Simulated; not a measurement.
# Al₂Cu: the γ surface of a lattice plane, part 3 of 4

A grid of calculations on Al₂Cu (Fm-3m, No. 225; 9 atoms in the cell), to see where the energy is lowest and how it rises around there.

DFT PBE, scalar-relativistic, plane waves, PAW. The steps go on from the part before.

## 4. Reference cell: the relaxed cell repeated 3 times

input.yaml

```yaml
crystal:
  lattice:
    - [-2.0446004811, 2.0446004811, -2.8914013871]
    - [-2.0446004811, -2.0446004811, 2.8914013871]
    - [0.0, 8.1784019246, 5.7828027743]
  atoms:
    - { symbol: Al, position: [0.0, 0.0, 0.25] }
    - { symbol: Al, position: [0.3333333333, 0.6666666667, 0.5833333333] }
    - { symbol: Al, position: [0.6666666667, 0.3333333333, 0.9166666667] }
    - { symbol: Al, position: [0.3333333333, 0.6666666667, 0.0833333333] }
    - { symbol: Al, position: [0.6666666667, 0.3333333333, 0.4166666667] }
    - { symbol: Al, position: [0.0, 0.0, 0.75] }
    - { symbol: Cu, position: [0.6666666667, 0.3333333333, 0.1666666667] }
    - { symbol: Cu, position: [0.0, 0.0, 0.5] }
    - { symbol: Cu, position: [0.3333333333, 0.6666666667, 0.8333333333] }
basis:
  ecutwfc: 520.0
kpoints:
  mp_grid: { grid: [11, 11, 4] }
hamiltonian:
  xc: pbe
  pseudopotentials: { kind: paw, paw: { folder: soft_1 } }
scf:
  occupations: { method: gaussian, width: 0.15 }
output:
  forces: true
  stress: true
  eigenvalues: true
  write_density: true
  write_potential: true
  elf: true
  volumetric_format: npy
```

On the command line:

```
$ dft run input.yaml --threads 4 --pin off --max-ram 8192MiB --backend cpu --events-out ev --progress --plain --runs-dir out
```

Log:

```text
Warning: 24 symmetry operations that the atoms keep within the bar at which the run's group was sought (crystal.symmetry.tolerance 1.0e-5, or twice it) were not taken beside the 12 unitary ones that the detection took (of a slab, those that keep its plane). If the more symmetric cell is meant, write the vectors of crystal.lattice to more decimals, or, with the positions in fractional coordinates, give it by lengths and angles (which lays the cell in the standard orientation, to which the deck's other Cartesian keys then refer), with the lengths that are meant to be equal typed equal, the angles likewise, and each angle that the symmetry fixes typed at its exact value (of a frozen-density pass: in the run whose state it reads). The detection then takes those 24 too, where the atoms keep them as a group. The lattice (crystal.lattice as typed, or as saved on a frozen-density pass laid at its state's geometry) misses each of them by more than the tolerance, the farthest off changing a squared length by the fraction 6.9e-5. The run does not impose them: its cell is that one, or, where this deck is also told that its lattice was moved onto its group, that cell laid onto the operations that were taken. If the cell is strained on purpose, what lies past the tolerance is rightly left out.
Warning: RAYON_NUM_THREADS=4 ignored (pool sized by the plan → 4); use --threads N
[... 9 set-up lines as earlier in the session ...]
Crystal: 9 atoms, lattice volume = 145.046 Å³
Basis set: ecut = 520 eV, 3907 PW (Γ), exchange–correlation on 64×64×150 points (8 copies of the dense FFT grid, shifted against one another)
Bands: 47, of which v1, the nominal top of the filled ones, is band 38 counted from 1 (37 counted from 0)
Symmetry: 12 space group operations
Space group: I4/mmm (ITA 139), of the structure as read, at distance tolerance 5.3e-5 Å
k-points: 138 of 484
[... 8 set-up lines as earlier in the session ...]
SCF iter   1: F=—  HF=-23112.372131 eV  |F-HF|=—  |Δ(HF+E_count)|=         —  Δρ=3.25e-1  dr2=1.06e2  ethr=3.10e-3  ⟨swp⟩=8.7  Hψ=28260  notcnv=0  defer=2
preconditioner: auto → Kerker (q_TF=auto, 2.444 Å⁻¹)  [metal: Δε(μ)=0.015 eV  Ē_g=6.079 eV  σ=0.150 eV  W_gap=0.06  n_scr=36 (ndim 8)  ℏωp=22.0 eV  f_vac=0.000  D(μ)=4.29/eV (n_scr^D=36)]
SCF iter   2: F=—  HF=-23104.100010 eV  |F-HF|=—  |Δ(HF+E_count)|=    8.27e0  Δρ=1.05e-1  dr2=1.33e1  ethr=3.10e-3  ⟨swp⟩=3.2  Hψ=14806  notcnv=0  defer=409
SCF iter   3: F=—  HF=-23102.675811 eV  |F-HF|=—  |Δ(HF+E_count)|=    1.42e0  Δρ=5.13e-2  dr2=3.52e0  ethr=3.10e-3  ⟨swp⟩=2.1  Hψ=8621  notcnv=0  defer=417
SCF iter   4: F=—  HF=-23102.281449 eV  |F-HF|=—  |Δ(HF+E_count)|=   3.94e-1  Δρ=1.30e-2  dr2=3.29e-1  ethr=3.10e-3  ⟨swp⟩=2.0  Hψ=9128  notcnv=0  defer=417
SCF iter   5: F=—  HF=-23102.246322 eV  |F-HF|=—  |Δ(HF+E_count)|=   3.51e-2  Δρ=1.17e-3  dr2=1.18e-3  ethr=4.39e-4  ⟨swp⟩=2.1  Hψ=10976  notcnv=0  defer=393
SCF iter   6: F=—  HF=-23102.247939 eV  |F-HF|=—  |Δ(HF+E_count)|=   1.62e-3  Δρ=4.40e-4  dr2=3.17e-4  ethr=1.57e-6  ⟨swp⟩=2.0  Hψ=11275  notcnv=0  defer=393
SCF iter   7: F=—  HF=-23102.247849 eV  |F-HF|=—  |Δ(HF+E_count)|=   9.07e-5  Δρ=1.16e-4  dr2=1.94e-5  ethr=4.23e-7  ⟨swp⟩=2.0  Hψ=9598  notcnv=0  defer=393
SCF iter   8: F=—  HF=-23102.247877 eV  |F-HF|=—  |Δ(HF+E_count)|=   2.86e-5  Δρ=3.41e-5  dr2=2.53e-6  ethr=2.59e-8  ⟨swp⟩=2.5  Hψ=10889  notcnv=0  defer=393
SCF iter   9: F=—  HF=-23102.247878 eV  |F-HF|=—  |Δ(HF+E_count)|=   1.01e-6  Δρ=6.82e-6  dr2=1.26e-7  ethr=3.38e-9  ⟨swp⟩=2.0  Hψ=9589  notcnv=0  defer=393
SCF iter  10: F=-23102.247878 eV  HF=-23102.247878 eV  |F-HF|=1.03e-8  |Δ(HF+E_count)|=   1.55e-8  Δρ=1.39e-6  dr2=3.60e-9  ethr=1.33e-10  ⟨swp⟩=15.0  Hψ=44751  notcnv=0
SCF 1 converged in 10 iterations: F = -23102.247878 eV  dr2 = 3.60e-9
SCF converged after 10 iterations
Free energy (F): -23102.247878 eV
Harris-Foulkes:  -23102.247878 eV  (|F-HF|=1.03e-8)
Internal energy: -23102.219415 eV  (E = F + TS)
E sigma→0 (E₀):  -23102.233647 eV
Entropy (-TS):   -0.028463 eV (-3.163 meV/atom)
Fermi energy:    8.970062 eV
--- Per-component energies (eV) ---
  E_band       = -1498.748919
  E_kinetic    = 925.373451
  E_local      = -19139.930168  (includes V_loc(G=0)·N_el)
  E_nonlocal   = 2701.189064
  E_hartree    = 8338.432400
  E_xc         = -436.196145
  E_vxc        = -446.441246  (∫ρ·V_xc dr)
  E_paw        = -8244.676324  (= ΣΔE_a)
  E_vpaw       = -2215.808380  (= ΣTr[D̂ρ^β])
  E_aug_tail   = 0.001114  (compensation charges beyond the density's cutoff)
  E_ewald      = -7246.412807
  E_smearing   = -0.028463  (= −TS)
  E_closure    = -0.000000  (closes the sum)
  Σ components = -23102.247878   (vs F -23102.247878, Δ=0.00e0)
--- Forces (eV/Å), atoms counted from 1 ---
  atom   1  Al     0.00000000     0.01117635     0.00790226
  atom   2  Al     0.00000000     0.01117635     0.00790226
  atom   3  Al     0.00000000     0.01117635     0.00790226
  atom   4  Al     0.00000000    -0.01117635    -0.00790226
  atom   5  Al     0.00000000    -0.01117635    -0.00790226
  atom   6  Al     0.00000000    -0.01117635    -0.00790226
  atom   7  Cu    -0.00000000     0.00000000     0.00000000
  atom   8  Cu     0.00000000    -0.00000000     0.00000000
  atom   9  Cu    -0.00000000     0.00000000     0.00000000
  max |Σ_I F_I| component: 1.85e-17 eV/Å
--- Stress (GPa, compression-positive) ---
       -0.140117       0.000000       0.000000
       -0.000000       0.197621       0.238912
        0.000000       0.238912       0.032168
  P = ⅓ Tr σ = 0.0299 GPa (0.299 kbar)
--- Band table (eV; the first three rows and the last of 138) ---
  k-point 0: bands = ["-104.8034", "-104.8034", "-104.8034", "-62.1511", "-62.1511", "-62.1511", "-62.1511", "-62.1511", "-62.1511", "-62.1468", "-62.1468", "-62.1467", "-1.1322", "0.3031", "0.3031", "3.8260", "3.8260", "4.5301", "4.5302", "4.5330", "4.6582", "4.6582", "4.6582", "4.6582", "5.0893", "5.0893", "5.1060", "5.1060", "5.1061", "5.1061", "5.8935", "5.8935", "9.8855", "9.8855", "9.8857", "9.8857", "11.8699", "11.8702", "11.8707", "11.8818", "11.8820", "11.8844", "12.3047", "12.3047", "12.3050", "12.3050", "12.5057"]
  k-point 1: bands = ["-104.8035", "-104.8034", "-104.8034", "-62.1511", "-62.1511", "-62.1511", "-62.1511", "-62.1511", "-62.1511", "-62.1468", "-62.1467", "-62.1467", "-1.0402", "-0.3138", "1.0462", "3.1278", "4.2101", "4.5009", "4.5447", "4.5447", "4.6266", "4.6266", "4.6714", "4.6714", "5.0831", "5.0831", "5.0856", "5.0857", "5.1377", "5.1377", "5.2848", "7.0463", "9.6697", "9.6700", "10.2222", "10.2224", "10.2314", "11.2192", "11.2192", "11.9984", "11.9986", "12.4735", "12.5060", "12.5941", "12.5993", "12.5993", "12.7690"]
  k-point 2: bands = ["-104.8035", "-104.8034", "-104.8034", "-62.1511", "-62.1511", "-62.1511", "-62.1511", "-62.1511", "-62.1511", "-62.1468", "-62.1467", "-62.1467", "-0.7657", "-0.7657", "1.6073", "2.5370", "4.4014", "4.4014", "4.5823", "4.5823", "4.5823", "4.5823", "4.6741", "4.6741", "5.0794", "5.0794", "5.0794", "5.0794", "5.1248", "5.1526", "5.1526", "8.5501", "8.5501", "9.5945", "9.5948", "10.6673", "10.6673", "10.6674", "10.6674", "11.8943", "11.8945", "12.4960", "12.4960", "12.6607", "13.0832", "13.0832", "13.0833"]
  k-point 137: bands = ["-104.8035", "-104.8035", "-104.8035", "-62.1511", "-62.1511", "-62.1511", "-62.1511", "-62.1511", "-62.1511", "-62.1467", "-62.1467", "-62.1467", "1.3062", "1.7018", "2.6355", "2.8872", "3.3814", "3.7334", "3.8788", "4.5940", "4.6491", "4.7074", "4.8079", "5.0166", "5.0461", "5.0812", "5.0957", "5.1380", "5.1767", "5.1820", "5.2076", "5.2146", "5.5204", "6.4644", "7.1850", "7.3144", "8.0611", "8.6464", "9.2752", "9.7143", "10.4005", "11.1972", "11.4763", "12.3744", "13.1701", "13.3958", "14.3758"]
```

Wall time 57 s (4 threads of Arm Neoverse N1, shared host); peak memory 1.1 GiB.

Density in a lattice plane of the grid's cell (edges 4.09 and 10.02 Å, at 0.000 of the third edge), which holds Al and Cu.

Values in e/Å³, 12 rows by 6 columns:
```
 0.05  0.09  0.18  0.26  0.18  0.09
 0.15  0.21  0.25  0.30  0.25  0.21
 0.07  0.16  0.18  0.15  0.18  0.16
 0.28  0.21  0.13  0.11  0.13  0.21
 1.02  0.35  0.18  0.15  0.18  0.35
71.44  2.49  0.25  0.20  0.25  2.49
 1.02  0.35  0.18  0.15  0.18  0.35
 0.28  0.21  0.13  0.11  0.13  0.21
 0.07  0.16  0.18  0.15  0.18  0.16
 0.15  0.21  0.25  0.30  0.25  0.21
 0.05  0.09  0.18  0.26  0.18  0.09
 0.00  0.05  0.13  0.20  0.13  0.05
```
Columns run along the first of these edges and rows up along the second, over one cell in 6 and 12 even steps from the bottom left corner. Atoms in the plane (fractional): Al at (1.00, 0.25), Al at (0.00, 0.75), Cu at (1.00, 0.50).

ELF in the same plane.

Ten even steps from '0' (0.02) to '9' (0.85):
```
0024676420
1245676542
3566545665
0276434672
9056434650
1255434552
7765434567
2345545543
1125666521
9214777412
1125666521
2345545543
7765434567
1255434552
9056434650
0276434672
3566545665
1245676542
0024676420
0013676310
```
Columns run along the first of these edges and rows up along the second, over one cell in 10 and 20 even steps from the bottom left corner. Atoms in the plane (fractional): Al at (1.00, 0.25), Al at (0.00, 0.75), Cu at (1.00, 0.50).

Both are smooth fields of the valence electrons: close to the nuclei they are not physical.

The highest ELF values outside the cores: 0.69 on the Al–Cu line, 1.0 Å from Al; 0.66 beside Al, off the lines to its neighbours, 1.1 Å from Al; 0.65 on the Al–Al line, 1.3 Å from Al.

## 5. The grid

Gamma surface: rigid slide across a plane, one fault a cell; the plane is (1 1 1) of the conventional cell, and the faces at the cut hold Al and Cu.

First coordinate, slide along a1: 6 values from 0.000 to 0.833, periodic. Second coordinate, slide along a2: 6 values from 0.000 to 0.833, periodic.

Nothing else is relaxed (rigid halves, spacing across the cut fixed). Energies count from the perfect crystal. Points are written as (first, second).

The two vectors of the plane (Å): (-2.045, 2.045, -2.891); (-2.045, -2.045, 2.891).

Below, 7 of the grid's runs; all are launched alike.

## 6. The run at (0/6, 2/6) of the map's two axes

input.yaml

```yaml
crystal:
  lattice:
    - [-2.0446004811, 2.0446004811, -2.8914013871]
    - [-2.0446004811, -2.0446004811, 2.8914013871]
    - [-0.6815334937, 7.4968684309, 6.7466032367]
  atoms:
    - { symbol: Al, position: [0.0, -0.0416666667, 0.125] }
    - { symbol: Al, position: [0.3333333333, 0.5138888889, 0.4583333333] }
    - { symbol: Al, position: [0.6666666667, 0.0694444444, 0.7916666667] }
    - { symbol: Al, position: [0.3333333333, 0.3472222222, 0.9583333333] }
    - { symbol: Al, position: [0.6666666667, 0.2361111111, 0.2916666667] }
    - { symbol: Al, position: [0.0, -0.2083333333, 0.625] }
    - { symbol: Cu, position: [0.6666666667, 0.3194444444, 0.0416666667] }
    - { symbol: Cu, position: [0.0, -0.125, 0.375] }
    - { symbol: Cu, position: [0.3333333333, 0.4305555556, 0.7083333333] }
basis:
  ecutwfc: 520.0
kpoints:
  mp_grid: { grid: [11, 11, 4] }
hamiltonian:
  xc: pbe
  pseudopotentials: { kind: paw, paw: { folder: soft_1 } }
scf:
  occupations: { method: gaussian, width: 0.15 }
output:
  forces: true
  stress: true
  eigenvalues: true
```

On the command line:

```
$ dft run input.yaml --threads 4 --pin off --max-ram 8192MiB --backend cpu --events-out ev --progress --plain --runs-dir out
```

Log, shortened:

```text
Warning: RAYON_NUM_THREADS=4 ignored (pool sized by the plan → 4); use --threads N
[...]
[... 4 set-up lines as earlier in the session ...]
[...]
Crystal: 9 atoms, lattice volume = 145.046 Å³
[...]
  atom   5  Al    -0.04850083     0.18641522     0.02779078
  atom   6  Al    -0.00879015    -0.01471221    -0.00408196
  atom   7  Cu    -8.34233225    16.78721615    -6.61310859
  atom   8  Cu    -0.05953611    -0.06876881    -0.06845640
[...]
--- Stress (GPa, compression-positive) ---
        9.972914      -8.036771       7.846754
       -8.036774      31.623665      -7.226874
        7.846755      -7.226875       3.737769
  P = ⅓ Tr σ = 15.1114 GPa (151.114 kbar)
--- Band table (eV; the first three rows and the last of 243) ---
[...]
```

It took 2.2 min on 4 threads of Arm Neoverse N1, shared host; peak memory 1.6 GiB.

Energy on the map's scale: 7703 mJ/m².

## 7. Grid point (2/6, 2/6) of the map's two axes

input.yaml

```yaml
crystal:
  lattice:
    - [-2.0446004811, 2.0446004811, -2.8914013871]
    - [-2.0446004811, -2.0446004811, 2.8914013871]
    - [-1.3630669874, 8.1784019246, 5.7828027743]
  atoms:
    - { symbol: Al, position: [-0.0416666667, -0.0416666667, 0.125] }
    - { symbol: Al, position: [0.1805555556, 0.5138888889, 0.4583333333] }
    - { symbol: Al, position: [0.4027777778, 0.0694444444, 0.7916666667] }
    - { symbol: Al, position: [0.0138888889, 0.3472222222, 0.9583333333] }
    - { symbol: Al, position: [0.5694444444, 0.2361111111, 0.2916666667] }
    - { symbol: Al, position: [-0.2083333333, -0.2083333333, 0.625] }
    - { symbol: Cu, position: [0.6527777778, 0.3194444444, 0.0416666667] }
    - { symbol: Cu, position: [-0.125, -0.125, 0.375] }
    - { symbol: Cu, position: [0.0972222222, 0.4305555556, 0.7083333333] }
basis:
  ecutwfc: 520.0
kpoints:
  mp_grid: { grid: [11, 11, 4] }
hamiltonian:
  xc: pbe
  pseudopotentials: { kind: paw, paw: { folder: soft_1 } }
scf:
  occupations: { method: gaussian, width: 0.15 }
output:
  forces: true
  stress: true
  eigenvalues: true
```

On the command line:

```
$ dft run input.yaml --threads 4 --pin off --max-ram 8192MiB --backend cpu --events-out ev --progress --plain --runs-dir out
```

Log, shortened:

```text
Warning: RAYON_NUM_THREADS=4 ignored (pool sized by the plan → 4); use --threads N
[...]
[... 4 set-up lines as earlier in the session ...]
[...]
Crystal: 9 atoms, lattice volume = 145.046 Å³
[...]
  atom   5  Al     0.04930021     0.08864272     0.16613637
  atom   6  Al    -0.00886215    -0.01464779    -0.00417909
  atom   7  Cu     8.90005695    -0.45392957    17.77152081
  atom   8  Cu    -0.01573494    -0.11257598    -0.00653522
[...]
--- Stress (GPa, compression-positive) ---
        7.811532       4.512757      15.193358
        4.512757       8.685805       0.117320
       15.193358       0.117319      28.840383
  P = ⅓ Tr σ = 15.1126 GPa (151.126 kbar)
--- Band table (eV; the first three rows and the last of 243) ---
[...]
```

Run time: 2.2 min. Hardware: 4 threads of Arm Neoverse N1, shared host; peak memory 1.6 GiB.

That is 7704 mJ/m² from the zero.

## 8. Grid point (0/6, 4/6) of the map's two axes

input.yaml

```yaml
crystal:
  lattice:
    - [-2.0446004811, 2.0446004811, -2.8914013871]
    - [-2.0446004811, -2.0446004811, 2.8914013871]
    - [-1.3630669874, 6.8153349372, 7.710403699]
  atoms:
    - { symbol: Al, position: [0.0, -0.0833333333, 0.125] }
    - { symbol: Al, position: [0.3333333333, 0.3611111111, 0.4583333333] }
    - { symbol: Al, position: [0.6666666667, -0.1944444444, 0.7916666667] }
    - { symbol: Al, position: [0.3333333333, 0.0277777778, 0.9583333333] }
    - { symbol: Al, position: [0.6666666667, 0.1388888889, 0.2916666667] }
    - { symbol: Al, position: [0.0, -0.4166666667, 0.625] }
    - { symbol: Cu, position: [0.6666666667, 0.3055555556, 0.0416666667] }
    - { symbol: Cu, position: [0.0, -0.25, 0.375] }
    - { symbol: Cu, position: [0.3333333333, 0.1944444444, 0.7083333333] }
basis:
  ecutwfc: 520.0
kpoints:
  mp_grid: { grid: [11, 11, 4] }
hamiltonian:
  xc: pbe
  pseudopotentials: { kind: paw, paw: { folder: soft_1 } }
scf:
  occupations: { method: gaussian, width: 0.15 }
output:
  forces: true
  stress: true
  eigenvalues: true
```

On the command line:

```
$ dft run input.yaml --threads 4 --pin off --max-ram 8192MiB --backend cpu --events-out ev --progress --plain --runs-dir out
```

Log, shortened:

```text
[...]
SCF converged after 14 iterations
Free energy (F): -23095.286141 eV
[...]
E sigma→0 (E₀):  -23095.270697 eV
Entropy (-TS):   -0.030887 eV (-3.432 meV/atom)
Fermi energy:    8.985435 eV
[...]
--- Forces (eV/Å), atoms counted from 1 ---
  atom   1  Al     1.22317581     1.43446231     4.23323925
  atom   2  Al     0.01189607     0.01433316     0.03337705
  atom   3  Al     0.04412207     0.31279875    -0.09203350
[...]
  atom   5  Al    -0.09388791     0.13265867     0.10702429
  atom   6  Al    -0.00220327    -0.00355121    -0.01175578
  atom   7  Cu   -17.24321811     7.88956416     5.97373353
  atom   8  Cu    -0.04441854    -0.05274872    -0.09232538
[...]
--- Stress (GPa, compression-positive) ---
       27.023323     -12.538178      -7.396828
      -12.538176       5.505089       7.855970
       -7.396830       7.855972      12.833177
  P = ⅓ Tr σ = 15.1205 GPa (151.205 kbar)
--- Band table (eV; the first three rows and the last of 243) ---
[...]
```

Wall time 2.2 min (4 threads of Arm Neoverse N1, shared host); peak memory 1.6 GiB.

That is 7702 mJ/m² from the zero.

## 9. Grid point (2/6, 4/6) of the map's two axes

input.yaml

```yaml
crystal:
  lattice:
    - [-2.0446004811, 2.0446004811, -2.8914013871]
    - [-2.0446004811, -2.0446004811, 2.8914013871]
    - [-2.0446004811, 7.4968684309, 6.7466032367]
  atoms:
    - { symbol: Al, position: [-0.0416666667, -0.0833333333, 0.125] }
    - { symbol: Al, position: [0.1805555556, 0.3611111111, 0.4583333333] }
    - { symbol: Al, position: [0.4027777778, -0.1944444444, 0.7916666667] }
    - { symbol: Al, position: [0.0138888889, 0.0277777778, 0.9583333333] }
    - { symbol: Al, position: [0.5694444444, 0.1388888889, 0.2916666667] }
    - { symbol: Al, position: [-0.2083333333, -0.4166666667, 0.625] }
    - { symbol: Cu, position: [0.6527777778, 0.3055555556, 0.0416666667] }
    - { symbol: Cu, position: [-0.125, -0.25, 0.375] }
    - { symbol: Cu, position: [0.0972222222, 0.1944444444, 0.7083333333] }
basis:
  ecutwfc: 520.0
kpoints:
  mp_grid: { grid: [11, 11, 4] }
hamiltonian:
  xc: pbe
  pseudopotentials: { kind: paw, paw: { folder: soft_1 } }
scf:
  occupations: { method: gaussian, width: 0.15 }
output:
  forces: true
  stress: true
  eigenvalues: true
```

On the command line:

```
$ dft run input.yaml --threads 4 --pin off --max-ram 8192MiB --backend cpu --events-out ev --progress --plain --runs-dir out
```

Log, shortened:

```text
[...]
SCF converged after 14 iterations
Free energy (F): -23094.970388 eV
[...]
E sigma→0 (E₀):  -23094.953857 eV
Entropy (-TS):   -0.033062 eV (-3.674 meV/atom)
Fermi energy:    8.851452 eV
[...]
--- Forces (eV/Å), atoms counted from 1 ---
  atom   1  Al     0.00284113    17.85000200    12.61930561
  atom   2  Al     0.00141495     0.04179577     0.02854525
  atom   3  Al     0.00097520     0.13132260     0.09221320
[...]
  atom   5  Al    -0.00091005     0.05989592     0.04300468
  atom   6  Al    -0.00035591    -0.13588846    -0.09583081
  atom   7  Cu    -0.00222108    -0.04865061    -0.03264528
  atom   8  Cu     0.00048149    -0.09210035    -0.06546887
[...]
--- Stress (GPa, compression-positive) ---
       -0.494783      -0.081517      -0.015051
       -0.081517      26.999323      19.455045
       -0.015051      19.455042      13.335843
  P = ⅓ Tr σ = 13.2801 GPa (132.801 kbar)
--- Band table (eV; the first three rows and the last of 243) ---
[...]
```

Wall time 2.5 min (4 threads of Arm Neoverse N1, shared host); peak memory 1.6 GiB.

That is 8052 mJ/m² from the zero.

## 10. Grid point (0/6, 5/6) of the map's two axes

input.yaml

```yaml
crystal:
  lattice:
    - [-2.0446004811, 2.0446004811, -2.8914013871]
    - [-2.0446004811, -2.0446004811, 2.8914013871]
    - [-1.7038337342, 6.4745681903, 8.1923039302]
  atoms:
    - { symbol: Al, position: [0.0, -0.1041666667, 0.125] }
    - { symbol: Al, position: [0.3333333333, 0.2847222222, 0.4583333333] }
    - { symbol: Al, position: [0.6666666667, -0.3263888889, 0.7916666667] }
    - { symbol: Al, position: [0.3333333333, -0.1319444444, 0.9583333333] }
    - { symbol: Al, position: [0.6666666667, 0.0902777778, 0.2916666667] }
    - { symbol: Al, position: [0.0, -0.5208333333, 0.625] }
    - { symbol: Cu, position: [0.6666666667, 0.2986111111, 0.0416666667] }
    - { symbol: Cu, position: [0.0, -0.3125, 0.375] }
    - { symbol: Cu, position: [0.3333333333, 0.0763888889, 0.7083333333] }
basis:
  ecutwfc: 520.0
kpoints:
  mp_grid: { grid: [11, 11, 4] }
hamiltonian:
  xc: pbe
  pseudopotentials: { kind: paw, paw: { folder: soft_1 } }
scf:
  occupations: { method: gaussian, width: 0.15 }
output:
  forces: true
  stress: true
  eigenvalues: true
```

On the command line:

```
$ dft run input.yaml --threads 4 --pin off --max-ram 8192MiB --backend cpu --events-out ev --progress --plain --runs-dir out
```

Log, shortened:

```text
[...]
SCF converged after 13 iterations
Free energy (F): -23100.862093 eV
[...]
E sigma→0 (E₀):  -23100.846794 eV
Entropy (-TS):   -0.030598 eV (-3.400 meV/atom)
Fermi energy:    8.990872 eV
[...]
--- Forces (eV/Å), atoms counted from 1 ---
  atom   1  Al     0.02194568     0.07024574     1.35729082
  atom   2  Al     0.00046778    -0.00005540     0.01565276
  atom   3  Al     0.05983407     0.16542701    -0.07311289
[...]
  atom   5  Al    -0.06129946    -0.01188444     0.05649877
  atom   6  Al     0.00140030     0.01250322     0.00263113
  atom   7  Cu    -4.18930566     0.30891143     2.47886999
  atom   8  Cu    -0.01592560    -0.01037895    -0.02877892
[...]
--- Stress (GPa, compression-positive) ---
        7.594414      -2.134280      -4.719545
       -2.134280      -2.130350       1.986175
       -4.719545       1.986175       6.381823
  P = ⅓ Tr σ = 3.9486 GPa (39.486 kbar)
--- Band table (eV; the first three rows and the last of 243) ---
[...]
```

It took 2.1 min on 4 threads of Arm Neoverse N1, shared host; peak memory 1.6 GiB.

Energy on the map's scale: 1533 mJ/m².

(Continued in part 4 of 4.)
